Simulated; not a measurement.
**Cs3ScN2: a trial structure relaxed**

Where does this trial cell of Cs3ScN2 go when cell and atoms are let free?

Method: DFT PBE, scalar-relativistic, plane waves, PAW.

1 further run of the same task is left out (it didn't finish).

### Step 1. The system as given

Symmetry: P6/mmm, No. 191, hexagonal system. Conventional cell: a = 6.747 Å, b = 6.747 Å, c = 5.071 Å, α = 90.00°, β = 90.00°, γ = 120.00°. Around Cs (site symmetry mmm) lie 4 N at 3.20 Å and 4 Cs at 3.37 Å. Sc (site symmetry 6/mmm) has 6 N at 3.90 Å and 12 Cs at 4.22 Å as nearest neighbours. N (site symmetry -6m2) is surrounded by 6 Cs at 3.20 Å and 3 Sc at 3.90 Å.

Structure file:

```xyz
6
Lattice="6.7473 0.0000 0.0000 -3.3736 5.8433 0.0000 0.0000 0.0000 5.0705" Properties=species:S:1:pos:R:3 pbc="T T T"
Cs    3.3736    0.0000    2.5353
Cs    1.6868    2.9217    2.5353
Cs   -1.6868    2.9217    2.5353
Sc    0.0000    0.0000    0.0000
N     3.3736    1.9478    0.0000
N     0.0000    3.8955    0.0000
```

The cell is invented: species swapped into a database cell of PrAl3Ni2 (P6/mmm, No. 191), with Sc on the Pr sites, Cs on the Al sites and N on the Ni sites. Lengths come from tabulated atomic sizes and are only a guess.

### Step 2. The guess as it stands, on a coarse mesh

Contents of input.yaml:

```yaml
crystal:
  lattice:
    - [6.74727887, 0.0, 0.0]
    - [-3.37363944, 5.84331491, 0.0]
    - [0.0, 0.0, 5.07050319]
  atoms:
    - { symbol: Cs, position: [0.5, 0.0, 0.5] }
    - { symbol: Cs, position: [0.5, 0.5, 0.5] }
    - { symbol: Cs, position: [0.0, 0.5, 0.5] }
    - { symbol: Sc, position: [0.0, 0.0, 0.0] }
    - { symbol: "N", position: [0.66666667, 0.33333333, 0.0] }
    - { symbol: "N", position: [0.33333333, 0.66666667, 0.0] }
basis:
  ecutwfc: 420
kpoints:
  mp_grid: { grid: [3, 3, 4] }
hamiltonian:
  xc: pbe
scf:
  occupations: { method: gaussian, width: 0.1 }
  lower_state_search: "off"
output:
  forces: true
  stress: true
  eigenvalues: true
```

Launch:

```bash
> dft run input.yaml --threads 1 --pin off --max-ram 2048MiB --backend cpu --events-out ev --progress --plain --runs-dir out
```

Output (excerpt; [...] marks lines left out):

```text
Warning: RAYON_NUM_THREADS=1 ignored (pool sized by the plan → 1); use --threads N
[...]
Pseudopotentials: kind: paw
Pseudopotential: Cs, paw, valence charge 9, recommended cutoff 420 eV (normal), Cs.paw
Pseudopotential: Sc, paw, valence charge 11, recommended cutoff 420 eV (normal), Sc.paw
Pseudopotential: N, paw, valence charge 5, recommended cutoff 420 eV (normal), N.paw
Functional definition: PBE
[...]
Crystal: 6 atoms, lattice volume = 199.912 Å³
Basis set: ecut = 420 eV, 3869 PW (Γ), exchange–correlation on 96×96×72 points (8 copies of the dense FFT grid, shifted against one another)
Bands: 30, of which v1, the nominal top of the filled ones, is band 24 counted from 1 (23 counted from 0)
Symmetry: 24 space group operations
[...]
SCF converged after 9 iterations
Free energy (F): -19906.568644 eV
[...]
E sigma→0 (E₀):  -19906.531134 eV
Entropy (-TS):   -0.075021 eV (-12.503 meV/atom)
Fermi energy:    5.654242 eV
[...]
--- Forces (eV/Å), atoms counted from 1 ---
  atom   1  Cs     0.00000000     0.00000000     0.00000000
  atom   2  Cs    -0.00000000    -0.00000000     0.00000000
  atom   3  Cs     0.00000000    -0.00000000     0.00000000
  atom   4  Sc     0.00000000     0.00000000     0.00000000
  atom   5  N      0.00000000     0.00000000     0.00000000
  atom   6  N     -0.00000000    -0.00000000     0.00000000
[...]
--- Stress (GPa, compression-positive) ---
        1.514892      -0.000000       0.000000
       -0.000000       1.514892       0.000000
        0.000000       0.000000      -5.613359
  P = ⅓ Tr σ = -0.8612 GPa (-8.612 kbar)
--- Band table (eV; the first three rows and the last of 9) ---
[...]
```

It took 3.1 s on 1 thread of Arm Neoverse V2, shared host; peak memory 0.43 GiB.

Read-out: pressure -0.9 GPa, largest force 0.00 eV/Å, gap on this mesh none (metal). The coarse relaxation is skipped.

### Step 3. Spin check on a coarse mesh

Edit input.yaml of step 2 so:

```diff
@@ -10,4 +10,4 @@
     - { symbol: Sc, position: [0.0, 0.0, 0.0] }
-    - { symbol: "N", position: [0.66666667, 0.33333333, 0.0] }
-    - { symbol: "N", position: [0.33333333, 0.66666667, 0.0] }
+    - { symbol: "N", position: [0.66666667, 0.33333333, 0.0], spin: 1.0 }
+    - { symbol: "N", position: [0.33333333, 0.66666667, 0.0], spin: 1.0 }
 basis:
@@ -25 +25,4 @@
   eigenvalues: true
+  populations: true
+magnetization:
+  spin_polarized: true
```

Launch:

```bash
> dft run input.yaml --threads 1 --pin off --max-ram 2048MiB --backend cpu --events-out ev --progress --plain --runs-dir out
```

Output:

```text
[... 53 lines left out ...]
SCF 1 converged in 20 iterations: F = -19907.205363 eV  dr2 = 4.01e-8
SCF converged after 20 iterations
Magnetization: 1.5770 μB (24.7885 up, 23.2115 down)
Absolute magnetization: 4.4321 μB (∫|ρ↑−ρ↓|, with the PAW one-centre terms)
Spin contamination: 1.0740 ħ² per cell (⟨S²⟩ above its minimum at these occupations)
Per-site moments (μB) at R_I (Å): [(0.003760679767345233, 1.3187951432969847), (0.0037606797673452406, 1.3187951432969844), (0.0037606797673452996, 1.3187951432969847), (-1.0033923169777845, 1.6069115999527195), (1.4438944044542357, 1.3187951432969844), (1.4438944044542354, 1.3187951432969847)]
Free energy (F): -19907.205363 eV
Harris-Foulkes:  -19907.205363 eV  (|F-HF|=2.94e-8)
Internal energy: -19907.174799 eV  (E = F + TS)
E sigma→0 (E₀):  -19907.190081 eV
Entropy (-TS):   -0.030565 eV (-5.094 meV/atom)
Fermi energy:    5.977760 eV
--- Per-component energies (eV) ---
  E_band       = -349.838907
  E_kinetic    = 931.946691
  E_local      = -2134.205455  (includes V_loc(G=0)·N_el)
  E_nonlocal   = 270.790568
  E_hartree    = 725.322152
  E_xc         = -742.111887
  E_vxc        = -654.157195  (∫ρ·V_xc dr)
  E_paw        = -16408.584726  (= ΣΔE_a)
  E_vpaw       = -214.855826  (= ΣTr[D̂ρ^β])
  E_aug_tail   = 0.000171  (compensation charges beyond the density's cutoff)
  E_ewald      = -2550.332314
  E_smearing   = -0.030565  (= −TS)
  E_closure    = 0.000000  (closes the sum)
  Σ components = -19907.205363   (vs F -19907.205363, Δ=0.00e0)
--- Forces (eV/Å), atoms counted from 1 ---
  atom   1  Cs    -0.00000000     0.00000000     0.00000000
  atom   2  Cs     0.00000000     0.00000000     0.00000000
  atom   3  Cs    -0.00000000     0.00000000     0.00000000
  atom   4  Sc     0.00000000    -0.00000000     0.00000000
  atom   5  N      0.00000000     0.00000000     0.00000000
  atom   6  N     -0.00000000    -0.00000000     0.00000000
  max |Σ_I F_I| component: 1.58e-30 eV/Å
--- Stress (GPa, compression-positive) ---
        2.800187       0.000000       0.000000
       -0.000000       2.800187       0.000000
        0.000000       0.000000      -5.696403
  P = ⅓ Tr σ = -0.0320 GPa (-0.320 kbar)
--- Band table (eV; the first three rows and the last of 18) ---
  k-point 0 ↑: bands = ["-44.6921", "-23.3569", "-23.2555", "-23.2555", "-16.7479", "-16.0134", "-16.0134", "-7.0058", "-6.7032", "-4.9314", "-4.2663", "-4.2663", "-3.4041", "-2.5138", "-2.5138", "-2.0894", "-1.6118", "-1.6118", "3.6460", "4.0303", "4.0303", "4.2548", "4.7984", "4.7984", "4.9331", "6.7033", "6.7033", "6.8423", "7.2584", "7.2584", "8.1744"]
  k-point 1 ↑: bands = ["-44.6921", "-23.3574", "-23.2554", "-23.2554", "-16.7410", "-16.0104", "-16.0104", "-6.8802", "-6.8575", "-5.1999", "-4.2535", "-4.2535", "-3.0925", "-2.6181", "-2.6181", "-2.0857", "-1.6034", "-1.6034", "4.1652", "4.3311", "4.3311", "4.3878", "4.5899", "4.5899", "4.6914", "6.7926", "6.7926", "6.9771", "7.2960", "7.2960", "8.1157"]
  k-point 2 ↑: bands = ["-44.6921", "-23.3579", "-23.2554", "-23.2554", "-16.7340", "-16.0074", "-16.0074", "-7.0359", "-6.6520", "-5.5182", "-4.2406", "-4.2406", "-2.7903", "-2.7168", "-2.7168", "-2.0819", "-1.5950", "-1.5950", "3.9481", "4.4047", "4.4047", "4.6426", "4.6426", "4.7934", "5.5174", "6.5890", "6.8694", "6.8694", "7.1893", "7.3395", "7.3395"]
  k-point 8 ↓: bands = ["-45.3991", "-24.0229", "-24.0229", "-23.9796", "-16.3924", "-16.3924", "-16.0096", "-5.0395", "-5.0395", "-4.2289", "-4.2289", "-3.8761", "-2.8429", "-2.8429", "-2.7209", "-2.4892", "-2.4892", "-2.2350", "4.5764", "5.7249", "5.7249", "5.9837", "5.9837", "6.2317", "6.2317", "6.3980", "6.5124", "6.5124", "6.5311", "6.8706", "7.2916"]
--- Löwdin populations: 6 sites ---
  site symbol       q [e]    m [muB]
     0     Cs      8.2767    -0.0365
     1     Cs      8.2767    -0.0365
     2     Cs      8.2767    -0.0365
     3     Sc     10.5389    -1.2332
     4      N      5.9178     1.5540
     5      N      5.9178     1.5540
  spilling = 0.016567 (of n_electrons = 48.000000)
```

Run time: 11 s. Hardware: 1 thread of Arm Neoverse V2, shared host; peak memory 0.5 GiB.

By site:

```csv
atom,moment in the atom's sphere (μB),Löwdin electrons
Cs1,0.00,8.28
Cs2,0.00,8.28
Cs3,0.00,8.28
Sc4,-1.00,10.54
N5,1.44,5.92
N6,1.44,5.92
```

The Löwdin counts miss 0.79 of the 48 electrons, which the atomic orbitals do not span, so they are no charges.

The same cell is solved with trial moments on N. The largest site moment that stays is 1.44 μB and the cell's total 1.58 μB. The workflow keeps spin only above 0.25 μB on a site, so spin is kept from here on.

(Continued in part 2 of 3.)
